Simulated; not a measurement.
**Cs2CaH4: one candidate structure**

Where does Cs2CaH4 go from the start given, structure listed in a database for this formula (I4/mmm, No. 139)?

Computed with an electronic-structure code (DFT r2SCAN, scalar-relativistic, plane waves, PAW, unless a step's input says otherwise).

### 1 The system as given

Symmetry: I4/mmm, No. 139, tetragonal system. The conventional cell has a = 4.603 Å, b = 4.603 Å, c = 15.508 Å, α = 90.00°, β = 90.00°, γ = 90.00°. Cs (site symmetry 4mm) is surrounded by 9 H at 3.15 to 3.25 Å. Around Ca (site symmetry 4/mmm) lie 6 H at 2.30 Å. H (site symmetry 4mm) is surrounded by 1 Ca at 2.30 Å and 5 Cs at 3.15 to 3.25 Å. Around H (site symmetry mmm) lie 2 Ca at 2.30 Å and 4 Cs at 3.25 Å.

Structure file:

```
CELL_PARAMETERS angstrom
-2.30155 2.30155 7.75388
2.30155 -2.30155 7.75388
2.30155 2.30155 -7.75388
ATOMIC_POSITIONS crystal
Cs 0.64806 0.64806 0.00000
Cs 0.35194 0.35194 0.00000
Ca 0.00000 0.00000 0.00000
H 0.85148 0.85148 0.00000
H 0.14852 0.14852 0.00000
H 0.00000 0.50000 0.50000
H 0.50000 0.00000 0.50000
```

### 2 Probe: one point at the start

The input, input.yaml:

```yaml
crystal:
  lattice:
    - [-2.30155471, 2.30155471, 7.7538845]
    - [2.30155471, -2.30155471, 7.7538845]
    - [2.30155471, 2.30155471, -7.7538845]
  atoms:
    - { symbol: Cs, position: [0.64805889, 0.64805889, 0.0] }
    - { symbol: Cs, position: [0.35194111, 0.35194111, 0.0] }
    - { symbol: Ca, position: [0.0, 0.0, 0.0] }
    - { symbol: H, position: [0.85147726, 0.85147726, 0.0] }
    - { symbol: H, position: [0.14852274, 0.14852274, 0.0] }
    - { symbol: H, position: [0.0, 0.5, 0.5] }
    - { symbol: H, position: [0.5, 0.0, 0.5] }
basis:
  ecutwfc: 500
kpoints:
  mp_grid: { grid: [6, 6, 6] }
hamiltonian:
  xc: r2scan
scf:
  occupations: { method: gaussian, width: 0.1 }
  lower_state_search: "off"
output:
  forces: true
  stress: true
  eigenvalues: true
```

The run is started by

```bash
$ dft run input.yaml --threads 1 --pin off --max-ram 2560MiB --backend cpu --events-out ev --progress --plain --runs-dir out
```

Standard output, shortened:

```text
[...]
SCF converged after 6 iterations
Free energy (F): -13260.443305 eV
[...]
E sigma→0 (E₀):  -13260.443305 eV
Fermi energy:    4.570053 eV
[...]
--- Forces (eV/Å), atoms counted from 1 ---
  atom   1  Cs     0.00000000    -0.00000000    -0.00331349
  atom   2  Cs    -0.00000000    -0.00000000     0.00331349
  atom   3  Ca    -0.00000000     0.00000000     0.00000000
  atom   4  H      0.00000000    -0.00000000     0.01809790
  atom   5  H      0.00000000    -0.00000000    -0.01809790
  atom   6  H      0.00000000     0.00000000     0.00000000
  atom   7  H      0.00000000     0.00000000    -0.00000000
[...]
--- Stress (GPa, compression-positive) ---
       -0.120324      -0.000000      -0.000000
       -0.000000      -0.120324       0.000000
        0.000000      -0.000000      -0.055717
  P = ⅓ Tr σ = -0.0988 GPa (-0.988 kbar)
--- Band table (eV; the first three rows and the last of 30) ---
  k-point 0: bands = ["-37.7598", "-18.5186", "-18.4626", "-17.9012", "-17.9012", "-17.8642", "-5.3591", "-4.8824", "-4.8824", "-4.7753", "-4.7619", "-4.7619", "0.2343", "1.9137", "2.1085", "2.3213", "7.2927", "8.0938", "8.7065", "8.7065", "8.9663", "9.2649"]
[...]
```

It took 23 s on 1 thread of Intel Xeon Platinum 8259CL at 2.50GHz (Skylake/Cascade Lake), shared host; peak memory 0.84 GiB.

Read-out: pressure -0.1 GPa, largest force 0.02 eV/Å, gap on this mesh 3.46 eV. The gap decides the next run's mesh: 8×8×8 points and a smearing of 0.02 eV.

### 3 The relaxation

input.yaml: that of step 2 with these lines changed.

```diff
@@ -16,3 +16,3 @@
 kpoints:
-  mp_grid: { grid: [6, 6, 6] }
+  mp_grid: { grid: [8, 8, 8] }
 hamiltonian:
@@ -20,4 +20,3 @@
 scf:
-  occupations: { method: gaussian, width: 0.1 }
-  lower_state_search: "off"
+  occupations: { method: gaussian, width: 0.02 }
 output:
@@ -26 +25,6 @@
   eigenvalues: true
+relax:
+  adjacent_minimum: "off"
+  f_tol: 0.01
+  max_steps: 80
+  cell: { stress_tol: 0.05 }
```

The run is started by

```bash
$ dft run input.yaml --threads 1 --pin off --max-ram 2560MiB --backend cpu --events-out ev --progress --plain --runs-dir out
```

Standard output, shortened:

```text
Warning: RAYON_NUM_THREADS=1 ignored (pool sized by the plan → 1); use --threads N
[...]
Pseudopotentials: kind: paw
Pseudopotential: Cs, paw, valence charge 9, recommended cutoff 500 eV (meta_gga), Cs.paw
Pseudopotential: Ca, paw, valence charge 10, recommended cutoff 500 eV (meta_gga), Ca.paw
Pseudopotential: H, paw, valence charge 1, recommended cutoff 500 eV (meta_gga), H.paw
Functional definition: r2SCAN
[...]
Crystal: 7 atoms, lattice volume = 164.294 Å³
Basis set: ecut = 500 eV, 4177 PW (Γ), FFT grids on a1+a3, a2+a3, a3, exchange–correlation on 144×144×256 points (64 copies of the dense FFT grid, shifted against one another)
Bands: 23, of which v1, the nominal top of the filled ones, is band 16 counted from 1 (15 counted from 0)
Symmetry: 16 space group operations
Space group: I4/mmm (ITA 139), of the structure as read, at distance tolerance 5.5e-5 Å
k-points: 59 of 512
[...]
[... band rows left out ...]
[...]
--- Relaxed structure (2 steps of the walk, 2 accepted, 1 SCFs on fresh bases) ---
  F+E_penalty+E_count = -13260.44371292 eV   max|allowed force component| = 3.185e-3 eV/Å   (the final SCF, on the basis selected at the relaxed cell)
  cell:  # Å, volume = 163.6585 Å³
    - [-2.296762647342809, 2.296762647342809, 7.756150274930106]
    - [2.296762647342809, -2.296762647342809, 7.756150274930106]
    - [2.296762647342809, 2.296762647342809, -7.756150274930106]
  atoms:
    - { symbol: Cs, position: [0.6481185501518152, 0.6481185501518152, -1.3454443331673673e-35] }
    - { symbol: Cs, position: [0.35188144984818465, 0.35188144984818465, -5.230488766023336e-36] }
    - { symbol: Ca, position: [-1.5980225100416324e-20, -1.5980225100416357e-20, -2.6476723269649056e-35] }
    - { symbol: H, position: [0.8519012512742521, 0.8519012512742521, -8.689220167785906e-36] }
    - { symbol: H, position: [0.14809874872574766, 0.14809874872574766, -1.0322585056696895e-35] }
    - { symbol: H, position: [-1.5980225100416324e-20, 0.5, 0.5] }
    - { symbol: H, position: [0.5, -1.5980225100416252e-20, 0.5] }
```

Wall time 77 s (1 thread of Intel Xeon Platinum 8259CL at 2.50GHz (Skylake/Cascade Lake), shared host); peak memory 0.94 GiB.

The steps of the relaxation:

```csv
step,energy from step 1 (eV/cell),largest force component (eV/Å),pressure (GPa),volume (Å³)
1,0.0000,0.0181,-0.10,164.29
2,-0.0005,0.0032,-0.01,163.66
3,-0.0004,0.0032,-0.01,163.66
```

Step 1 is the start. Step 3 repeats the geometry before it on a plane-wave basis chosen anew for that cell, so its energy need not be comparable with the rows above.

Lengths and angles in the start's conventional setting:

|  | before | after | change |
| --- | --- | --- | --- |
| a (Å) | 4.603 | 4.594 | -0.2 % |
| b (Å) | 4.603 | 4.594 | -0.2 % |
| c (Å) | 15.508 | 15.512 | 0.0 % |
| volume (Å³/atom) | 23.47 | 23.38 | -0.4 % |
| shortest distance (Å) | 2.302 | 2.297 | -0.2 % |
| space group (0.01 Å) | I4/mmm | I4/mmm | same |

The run keeps the 16 symmetry operations of the start, so it could not have lowered the symmetry.

### 4 Results

Formation energies count from the elements, computed with the same settings in runs not shown here.

```
                          quantity                                                                       value
               cell (conventional)  a = 4.594 Å, b = 4.594 Å, c = 15.512 Å, α = 90.00°, β = 90.00°, γ = 90.00°
                       space group                                                            I4/mmm (No. 139)
                            volume                                                               23.38 Å³/atom
                   gap on the mesh                                                                     3.45 eV
formation energy from the elements                                                              -0.448 eV/atom
```

The space group stayed I4/mmm, and from the first guess the volume went from 23.47 to 23.38 Å³/atom. With -0.45 eV/atom it lies under the elements, which doesn't yet make it stable against other compounds of them.

The gaps are Kohn-Sham values of a semilocal functional, not quasiparticle or optical gaps. Such gaps usually fall short of the measured ones.
